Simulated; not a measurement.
# Bi2Te2Pb2S3: guest atoms put in, part 4 of 4

Aim: for Bi2Te2Pb2S3, relax the crystal and test it as a host for H.

DFT PBE+D3(BJ), scalar-relativistic, plane waves, PAW. Earlier steps stand in the parts before.

## 9. The output, continued: 1 H put on empty site 1 of 1 host cells, relaxed

A COD entry behind a cell of this session may itself be a prediction, so a difference from it is no test against experiment.

Output, continued:

```text
basis re-selected at this cell: Δ(F+E_penalty+E_count) = -4.874e-6 eV, ΔP = +0.000 GPa vs the last step (what re-selecting the basis moved, of the pressure what is left beyond the Pulay correction that the steps carried, after the strain that the cell walked since its last selection, with what the two solves' SCF thresholds leave and, on support functions, any second-order correction that the steps lacked; it is no measure of the basis error at this ecutwfc). This SCF's stress stands 6.63e-2 GPa from its target on what of the cell is left free (relax.cell.stress_tol is 1.20e-1 GPa) and its largest allowed force component is 1.90e-2 eV/Å (relax.f_tol is 2.50e-2 eV/Å): within both
SCF converged after 6 iterations
Free energy (F): -65292.957748 eV
Harris-Foulkes:  -65292.957748 eV  (|F-HF|=5.82e-11)
Internal energy: -65292.936145 eV  (E = F + TS)
E sigma→0 (E₀):  -65292.946947 eV
Entropy (-TS):   -0.021603 eV (-2.160 meV/atom)
Fermi energy:    9.327662 eV
--- Per-component energies (eV) ---
  E_band       = -819.200893
  E_kinetic    = 1869.753647
  E_local      = -8637.845507  (includes V_loc(G=0)·N_el)
  E_nonlocal   = 1289.361782
  E_hartree    = 3852.021807
  E_xc         = -1294.842954
  E_vxc        = -1037.202270  (∫ρ·V_xc dr)
  E_paw        = -53257.401096  (= ΣΔE_a)
  E_vpaw       = -2007.310314  (= ΣTr[D̂ρ^β])
  E_aug_tail   = -0.001994  (compensation charges beyond the density's cutoff)
  E_ewald      = -9110.218614
  E_disp       = -3.763215  (pairwise vdW)
  E_smearing   = -0.021603  (= −TS)
  E_closure    = 0.000000  (closes the sum)
  Σ components = -65292.957748   (vs F -65292.957748, Δ=0.00e0)
--- Forces (eV/Å), atoms counted from 1 ---
  atom   1  Bi    -0.00000000    -0.00000000     0.01430097
  atom   2  Bi     0.00000000     0.00000000    -0.01430097
  atom   3  Te     0.00000000     0.00000000     0.01149424
  atom   4  Te    -0.00000000    -0.00000000    -0.01149424
  atom   5  Pb    -0.00000000     0.00000000    -0.01148449
  atom   6  Pb     0.00000000    -0.00000000     0.01148449
  atom   7  S     -0.00000000    -0.00000000     0.01904198
  atom   8  S      0.00000000     0.00000000    -0.01904198
  atom   9  S      0.00000000     0.00000000     0.00000000
  atom  10  H     -0.00000000     0.00000000     0.00000000
  max |Σ_I F_I| component: 1.16e-18 eV/Å
--- Stress (GPa, compression-positive) ---
       -0.022372       0.000000       0.000000
        0.000000      -0.022372       0.000000
        0.000000       0.000000       0.066333
  P = ⅓ Tr σ = 0.0072 GPa (0.072 kbar)
--- Band table (eV; the first three rows and the last of 38) ---
  k-point 0: bands = ["-27.6553", "-27.6553", "-27.6506", "-27.6506", "-27.6474", "-27.6466", "-27.6442", "-27.6442", "-27.6441", "-27.6441", "-14.0350", "-14.0350", "-14.0350", "-14.0350", "-14.0314", "-14.0313", "-14.0221", "-14.0221", "-14.0221", "-14.0221", "-7.7976", "-7.7976", "-7.7869", "-7.7851", "-7.7846", "-7.7846", "-7.7700", "-7.7700", "-7.7499", "-7.7499", "-4.8086", "-4.6634", "-4.0404", "-3.1873", "-3.0321", "-0.3219", "0.2004", "1.3719", "2.3834", "5.7461", "6.7722", "6.7722", "6.8089", "6.8089", "6.8997", "7.1086", "7.1086", "7.5219", "7.9086", "7.9086", "8.1151", "8.1822", "8.1822", "8.8999", "9.1071", "10.3544", "10.4244", "10.4297", "10.4297", "10.8733", "10.8733", "11.9236", "11.9271", "11.9271", "12.7509", "13.3506"]
  k-point 1: bands = ["-27.6553", "-27.6553", "-27.6506", "-27.6506", "-27.6474", "-27.6466", "-27.6442", "-27.6442", "-27.6441", "-27.6441", "-14.0350", "-14.0350", "-14.0350", "-14.0350", "-14.0314", "-14.0313", "-14.0221", "-14.0221", "-14.0221", "-14.0221", "-7.7976", "-7.7976", "-7.7869", "-7.7851", "-7.7846", "-7.7846", "-7.7700", "-7.7700", "-7.7499", "-7.7499", "-4.7600", "-4.7325", "-3.9686", "-3.3806", "-2.8716", "-0.4783", "0.4804", "1.1657", "2.4565", "5.7074", "6.7712", "6.7712", "6.8104", "6.8104", "7.0221", "7.1072", "7.1072", "7.3809", "7.9173", "7.9173", "8.1717", "8.1717", "8.2174", "8.7054", "9.3717", "9.8930", "10.5554", "10.5554", "10.6959", "10.6959", "11.1432", "11.3067", "12.0253", "12.0253", "13.1633", "13.2929"]
  k-point 2: bands = ["-27.6553", "-27.6553", "-27.6507", "-27.6505", "-27.6473", "-27.6465", "-27.6445", "-27.6444", "-27.6439", "-27.6438", "-14.0358", "-14.0358", "-14.0337", "-14.0337", "-14.0305", "-14.0304", "-14.0229", "-14.0229", "-14.0221", "-14.0221", "-7.8026", "-7.7945", "-7.7873", "-7.7846", "-7.7838", "-7.7813", "-7.7719", "-7.7709", "-7.7527", "-7.7496", "-4.7487", "-4.6033", "-3.9857", "-3.1446", "-2.9861", "-0.3242", "0.2048", "1.3122", "2.2734", "5.5578", "6.4415", "6.6343", "6.6356", "6.7134", "6.7990", "6.8921", "7.0890", "7.2471", "7.6648", "7.8215", "8.1435", "8.2891", "8.4067", "8.6771", "9.2873", "10.0514", "10.3522", "10.6286", "10.8640", "11.0323", "11.1978", "11.7605", "12.0641", "12.0658", "12.9090", "13.1077"]
  k-point 37: bands = ["-27.6551", "-27.6527", "-27.6527", "-27.6499", "-27.6456", "-27.6452", "-27.6452", "-27.6441", "-27.6441", "-27.6424", "-14.0414", "-14.0414", "-14.0371", "-14.0371", "-14.0192", "-14.0192", "-14.0190", "-14.0190", "-14.0178", "-14.0178", "-7.8603", "-7.8220", "-7.8220", "-7.7757", "-7.7682", "-7.7682", "-7.7637", "-7.7534", "-7.7435", "-7.7435", "-3.1269", "-3.1269", "-2.9641", "-1.8163", "-1.7900", "-1.6387", "-1.6387", "0.8022", "0.8022", "4.0398", "4.3095", "4.3095", "4.8727", "4.9897", "4.9897", "5.2338", "5.5454", "5.5454", "6.8505", "7.1604", "7.1604", "7.5993", "7.6735", "7.6735", "9.8353", "10.8325", "10.8325", "11.2991", "11.6683", "11.6683", "12.2811", "12.8722", "13.0815", "13.0815", "13.3483", "13.3483"]
--- Relaxed structure (2 steps of the walk, 2 accepted, 1 SCFs on fresh bases) ---
  F+E_penalty+E_count = -65292.95774823 eV   max|allowed force component| = 1.904e-2 eV/Å   (the final SCF, on the basis selected at the relaxed cell)
  cell:  # Å, volume = 255.4889 Å³
    - [4.192166327637729, 2.8812960898775316e-11, 3.353449869442014e-19]
    - [-2.0960831638438173, 3.630522536609585, 3.353449869441928e-19]
    - [1.3348953900882603e-18, 2.312106638458995e-18, 16.786664485957967]
  atoms:
    - { symbol: Bi, position: [0.9999999999999999, -9.281024460258658e-20, 0.19153025813531646] }
    - { symbol: Bi, position: [-5.148758169917302e-19, 0.9999999999999999, 0.8084697418646835] }
    - { symbol: Te, position: [0.3333333333333333, 0.6666666666666665, 0.9171508223545629] }
    - { symbol: Te, position: [0.6666666666666666, 0.33333333333333326, 0.08284917764543696] }
    - { symbol: Pb, position: [0.3333333333333333, 0.6666666666666665, 0.6025157172232493] }
    - { symbol: Pb, position: [0.6666666666666666, 0.33333333333333326, 0.3974842827767508] }
    - { symbol: S, position: [0.3333333333333333, 0.6666666666666665, 0.2960512464108581] }
    - { symbol: S, position: [0.6666666666666666, 0.33333333333333326, 0.7039487535891416] }
    - { symbol: S, position: [-4.81482486096809e-35, -4.81482486096809e-35, 0.5] }
    - { symbol: H, position: [-4.878976313746399e-35, -4.80947520981254e-35, 1.0375700466578848e-20] }
```

It took 1.8 min on 2 threads of AMD EPYC 7R13 (Zen 3), shared host; peak memory 0.95 GiB.

Relaxation path:

```csv
step,energy from step 1 (eV/cell),largest force component (eV/Å),pressure (GPa),volume (Å³)
1,0.0000,0.0233,0.01,255.42
2,-0.0007,0.0191,0.01,255.49
3,-0.0007,0.0190,0.01,255.49
```

Step 1 is the start. Step 3 repeats the geometry before on a plane-wave basis chosen anew for that cell, so the energy can jump there without any move; the table keeps such jumps.

| input's cell | before | after | change |
| --- | --- | --- | --- |
| a (Å) | 4.200 | 4.192 | -0.2 % |
| b (Å) | 4.200 | 4.192 | -0.2 % |
| c (Å) | 16.719 | 16.787 | +0.4 % |
| volume (Å³/atom) | 25.54 | 25.55 | +0.0 % |

The largest move, 0.01 Å, apart from the change of the cell, is shared by several atoms, S7 among them.

Density in a lattice plane of the grid's cell (edges 4.19 and 16.79 Å, at 1.000 of the third edge), which holds Bi and S and H.

Ten even steps from '0' (-0.02 e/Å³) to '9' (7.67 e/Å³):
```
000000
000000
310001
930003
000000
000000
000000
000000
100000
010001
100000
000000
000000
000000
000000
930003
310001
000000
000000
100000
```
Columns run along the first of these edges and rows up along the second, over one cell in 6 and 20 even steps from the bottom left corner. Atoms in the plane (fractional): Bi at (0.00, 0.19), Bi at (0.00, 0.81), S at (1.00, 0.50), H at (1.00, 0.00).

ELF in the same plane.

Values, 12 rows by 6 columns:
```
0.08 0.17 0.58 0.60 0.58 0.17
0.13 0.42 0.31 0.23 0.31 0.42
0.47 0.37 0.21 0.43 0.21 0.37
0.02 0.06 0.25 0.37 0.25 0.06
0.56 0.26 0.20 0.32 0.20 0.26
0.02 0.82 0.51 0.05 0.51 0.82
0.56 0.26 0.20 0.32 0.20 0.26
0.02 0.06 0.25 0.37 0.25 0.06
0.47 0.37 0.21 0.43 0.21 0.37
0.13 0.42 0.31 0.23 0.31 0.42
0.08 0.17 0.58 0.60 0.58 0.17
0.99 0.78 0.10 0.11 0.10 0.78
```
Columns run along the first of these edges and rows up along the second, over one cell in 6 and 12 even steps from the bottom left corner. Atoms in the plane (fractional): Bi at (0.00, 0.19), Bi at (0.00, 0.81), S at (1.00, 0.50), H at (1.00, 0.00).

Both are smooth fields of the valence electrons: close to the nuclei they are not physical.

Maxima of ELF outside the ion cores: 1.00 at H; 0.86 in the shell around S, 0.8 Å from S; 0.68 beside Te, off the lines to its neighbours, 1.2 Å from Te.

## 10. A further run, with the input changed

The input, input.yaml:

```yaml
crystal:
  lattice:
    - [2.218398, 0.0, 0.0]
    - [-1.109199, 1.92118902, 0.0]
    - [0.0, 0.0, 8.88311675]
  atoms:
    - { symbol: Bi, position: [1.0, 0.0, 0.1915302581] }
    - { symbol: Bi, position: [0.0, 1.0, 0.8084697419] }
    - { symbol: Te, position: [0.3333333333, 0.6666666667, 0.9171508224] }
    - { symbol: Te, position: [0.6666666667, 0.3333333333, 0.0828491776] }
    - { symbol: Pb, position: [0.3333333333, 0.6666666667, 0.6025157172] }
    - { symbol: Pb, position: [0.6666666667, 0.3333333333, 0.3974842828] }
    - { symbol: S, position: [0.3333333333, 0.6666666667, 0.2960512464] }
    - { symbol: S, position: [0.6666666667, 0.3333333333, 0.7039487536] }
    - { symbol: S, position: [0.0, 0.0, 0.5] }
    - { symbol: H, position: [0.0, 0.0, 0.0] }
basis:
  ecutwfc: 420
kpoints:
  mp_grid: { grid: [12, 12, 2] }
hamiltonian:
  xc: pbe
  dispersion: d3bj
scf:
  occupations: { method: gaussian, width: 0.1 }
  max_iter: 60
output:
  forces: true
  eigenvalues: true
  stress: true
```

The run is started by

```console
dft run input.yaml --threads 2 --pin off --max-ram 5120MiB --backend cpu --events-out ev --progress --plain --runs-dir out
```

Log (excerpt; [...] marks lines left out):

```text
Warning: RAYON_NUM_THREADS=2 ignored (pool sized by the plan → 2); use --threads N
[...]
Pseudopotentials: kind: paw
Pseudopotential: Bi, paw, valence charge 15, recommended cutoff 420 eV (normal), Bi.paw
Pseudopotential: Te, paw, valence charge 16, recommended cutoff 420 eV (normal), Te.paw
Pseudopotential: Pb, paw, valence charge 14, recommended cutoff 420 eV (normal), Pb.paw
Pseudopotential: S, paw, valence charge 6, recommended cutoff 420 eV (normal), S.paw
[...]
  atom   5  Pb     0.00000000     0.00000000     1.46051357
  atom   6  Pb    -0.00000000    -0.00000000    -1.46051357
  atom   7  S      0.00000000     0.00000000     2.26028389
  atom   8  S     -0.00000000     0.00000000    -2.26028389
[...]
--- Stress (GPa, compression-positive) ---
     5947.466439      -0.000000       0.000000
        0.000000    5947.466439       0.000000
        0.000000       0.000000    6044.173180
  P = ⅓ Tr σ = 5979.7020 GPa (59797.020 kbar)
--- Band table (eV; the first three rows and the last of 38) ---
[...]
```

It took 38 s on 2 threads of AMD EPYC 7R13 (Zen 3), shared host; peak memory 0.51 GiB.

## 11. A look at that input

The program finished normally. It gives a pressure of 5980 GPa and a largest force of 132.2 eV/Å, far from the sound run.

Lengths in ångström are taken as bohr, or scaled as if they were, so every distance is 0.53 of its value. The shortest distance in the input is 1.48 Å, between atoms 3 (Te) and 10 (H).

The cure: remove the wrong conversion.

| run | ending | energy change | pressure (GPa) | gap (eV) | force (eV/Å) | cycles | time |
| --- | --- | --- | --- | --- | --- | --- | --- |
| step 8 | converged | 0 | 0.0 | 0.00 | 0.02 | - | 1.8 min |
| altered | converged | +76.58 eV/atom | 5979.7 | 0.00 | 132.20 | 16 | 38 s |

Changing the structure moves the energy by +76.58 eV/atom, and the pressure goes from 0.0 to 5979.7 GPa and the largest force goes from 0.02 to 132.20 eV/Å.

## 12. The cases side by side

Reference energies from separate runs at this level: half an H2 molecule -15.873 eV an atom. All energies are at zero smearing, without zero-point or thermal terms.

```
                                    case       formula  energy (eV/cell)  energy per guest taken up (eV)  ΔV (%)  Δ of the computed cell's vectors (%)  space group  gap (eV)
1 H put on empty site 1 in one host cell  Bi2Te2HPb2S3       -65292.9469                            2.03    -1.0                        -0.8 -0.8 +0.5        P-3m1         0
```

Surroundings of the first guest after relaxing: case 1, 6 host atoms (Te) from 2.79 Å.

## 13. Summary of results

This closing draws on all 4 parts. 

| quantity | value |
| --- | --- |
| relaxed cell | a = 4.224 Å, b = 4.224 Å, c = 16.710 Å, α = 90.00°, β = 90.00°, γ = 120.00° |
| space group (0.01 Å) | P-3m1 (No. 164) |
| volume | 28.69 Å³/atom |
| 1 H put on empty site 1 in one host cell | 2.03 eV, volume -1.0 %, gap 0 eV |
| step 10, run with an altered structure (against step 8) | converged, 16 SCF cycles; not a sound result |

In words: The relaxed volume is 2.9 % smaller than at the start. The start is a reported cell, which holds thermal expansion that this zero-temperature run lacks. Zero-point motion, left out here, shifts hydrogen's energies by up to about a tenth of an eV and can change the order of sites. These runs have no spin-orbit coupling; with Bi, Pb, Te it would split and shift bands. Near these geometries the D3 coefficients change with coordination, as the log warns; steps in energy, slope or pressure can stem from that. The final runs have no spin polarisation, so no magnetic state was tried and one may lie lower.
